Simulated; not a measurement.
**BGeNH (doublet): trial inputs and their diagnosis at a displaced geometry (v2)**

3 inputs are run for BGeNH (doublet) as typed; the log has to tell whether the result can be used and what must change.

The runs use an electronic-structure code, Gaussian basis; the settings change from run to run.

22 further runs of the same task are left out: 6 that didn't finish, 16 set aside as unsound or not needed.

### Step 1. The geometry

The geometry is a PBE0/def2-TZVP stationary point (not a proven minimum) with its atoms shifted at random (size 0.100 Å). No spin-orbit coupling is included. The filled d shell of Ge may be among the frozen orbitals whatever the setting's name suggests; the logs give the count.

4 atoms, charge 0, spin multiplicity 2.

Atoms are counted from 1 here; the program's logs count them from 0.

Bond lengths: B1–Ge2 1.928 Å, B1–H4 1.177 Å, Ge2–N3 1.722 Å. Angles: Ge2–B1–H4 144.4°, B1–Ge2–N3 146.5°.

### Step 2. Try 1

Input file in.yaml:

```yaml
crystal:
  periodic: [false, false, false]
  atoms:
    - {symbol: B, position_ang: [0.134238, -0.416900, 1.844138]}
    - {symbol: Ge, position_ang: [-0.030637, 0.129864, 0.002504]}
    - {symbol: N, position_ang: [0.045984, -0.348898, -1.649308]}
    - {symbol: H, position_ang: [0.129092, -0.039007, 2.959020]}
basis:
  gaussian: {orbitals: 6-31G, point_charges: [{charge: -0.50, position_ang: [4.846, 0.824, -0.730]}]}
magnetization: {spin_polarized: false, initial_magnetization: 1}
correlation: {method: sc_nevpt2, electrons: outside_noble_gas}
accuracy: high
output: {forces: true}
```

On the command line:

```
$ dft run in.yaml --threads 1 --pin off --events-out ev --progress --plain --max-ram 2393MiB
```

Standard output:

```text
Error: this correlation method needs an active space: name one as the reference
```

Wall time 0.03 s (1 thread of Arm Neoverse V2, shared host).

Diagnosis: The run was refused. This method needs an active space and has none. To mend it, add an active_space block.

### Step 3. Try 2

Input file in.yaml:

```yaml
crystal:
  periodic: [false, false, false]
  atoms:
    - {symbol: B, position_ang: [0.134238, -0.416900, 1.844138]}
    - {symbol: Ge, position_ang: [-0.030637, 0.129864, 0.002504]}
    - {symbol: N, position_ang: [0.045984, -0.348898, -1.649308]}
    - {symbol: H, position_ang: [0.129092, -0.039007, 2.959020]}
basis:
  gaussian: {orbitals: cc-pVDZ}
magnetization: {spin_polarized: false, initial_magnetization: 1}
correlation: {method: sc_nevpt2, electrons: outside_noble_gas, diis_vectors: 4}
```

Same command.

Standard output:

```text
Error: "diis_vectors" apply only to coupled cluster; leave them out
```

Wall time 0.03 s (1 thread of Arm Neoverse V2, shared host).

**Diagnosis.** The run was refused. It says: «"diis_vectors" apply only to coupled cluster».

### Step 4. Try 3

Input file in.yaml:

```yaml
crystal:
  periodic: [false, false, false]
  atoms:
    - {symbol: B, position_ang: [0.134238, -0.416900, 1.844138]}
    - {symbol: Ge, position_ang: [-0.030637, 0.129864, 0.002504]}
    - {symbol: N, position_ang: [0.045984, -0.348898, -1.649308]}
    - {symbol: H, position_ang: [0.129092, -0.039007, 2.959020]}
basis:
  gaussian: {orbitals: 6-31G}
magnetization: {spin_polarized: false, initial_magnetization: 1}
correlation: {active_space: {ras: {orbitals: [6, 1, 26], electrons: 10, max_holes: 2, max_particles: 2}, fixed_orbitals: true}}
accuracy: high
output: {forces: true}
```

Launched as before.

Standard output:

```text
Functional definition: HF
  name "HF"
  cite "Fock, Z. Phys. 61, 126 (1930) doi:10.1007/BF01340294"
  parent pbe
  exchange = exact_x
  correlation = 0
959 factors; integrals over basis functions are off by at most 4.7e-9 eV
mean field evaluation 1: about -58614.6299 eV, gradient 5.6e1 eV
mean field evaluation 2: about -58614.6803 eV, gradient 5.6e1 eV
mean field evaluation 4: about -58625.2396 eV, gradient 9.0e0 eV
mean field evaluation 8: about -58625.9985 eV, gradient 1.1e0 eV
mean field evaluation 16: about -58626.0994 eV, gradient 2.8e-1 eV
mean field evaluation 32: about -58626.1335 eV, gradient 1.9e-1 eV
mean field evaluation 64: about -58626.1040 eV, gradient 1.2e-1 eV
mean field evaluation 96: about -58626.0483 eV, gradient 1.3e0 eV
mean field evaluation 128: about -58622.5424 eV, gradient 2.8e1 eV
mean field evaluation 160: about -58623.5866 eV, gradient 1.1e1 eV
mean field evaluation 192: about -58626.1287 eV, gradient 6.0e-1 eV
mean field evaluation 224: about -58623.6144 eV, gradient 4.1e0 eV
mean field evaluation 256: about -58626.4558 eV, gradient 6.8e-1 eV
mean field evaluation 288: about -58626.1071 eV, gradient 2.2e-1 eV
mean field evaluation 320: about -58626.1048 eV, gradient 1.0e-1 eV
mean field -58626.47063580 eV, -2154.4830574167 hartree, gradient 8.1e-8 eV, S^2 0.750000; 15 other end points of the search recorded, 0 dependent functions left out
reference -58626.47063580 eV, -2154.4830574167 hartree; 23, 22 occupied and 26, 27 virtual orbitals, 959 factors
Error: 10 electrons in 33 orbitals form no window around the highest filled level of the reference
```

Wall time 7 s (1 thread of Arm Neoverse V2, shared host).

What is wrong: The run stopped with an error. The electron count of the restricted space is wrong. To mend it, count the correlated electrons again.

### Step 5. Summary

```csv
try,level,ended,cause,time
1,'sc_nevpt2'/6-31G,refused,this method needs an active space and has none,0.03 s
2,'sc_nevpt2'/cc-pVDZ,refused,"diis_vectors" apply only to coupled cluster,0.03 s
3,CISD/6-31G,stopped by an error,the electron count of the restricted space is wrong,7 s
```

2 refused, 1 stopped by an error.
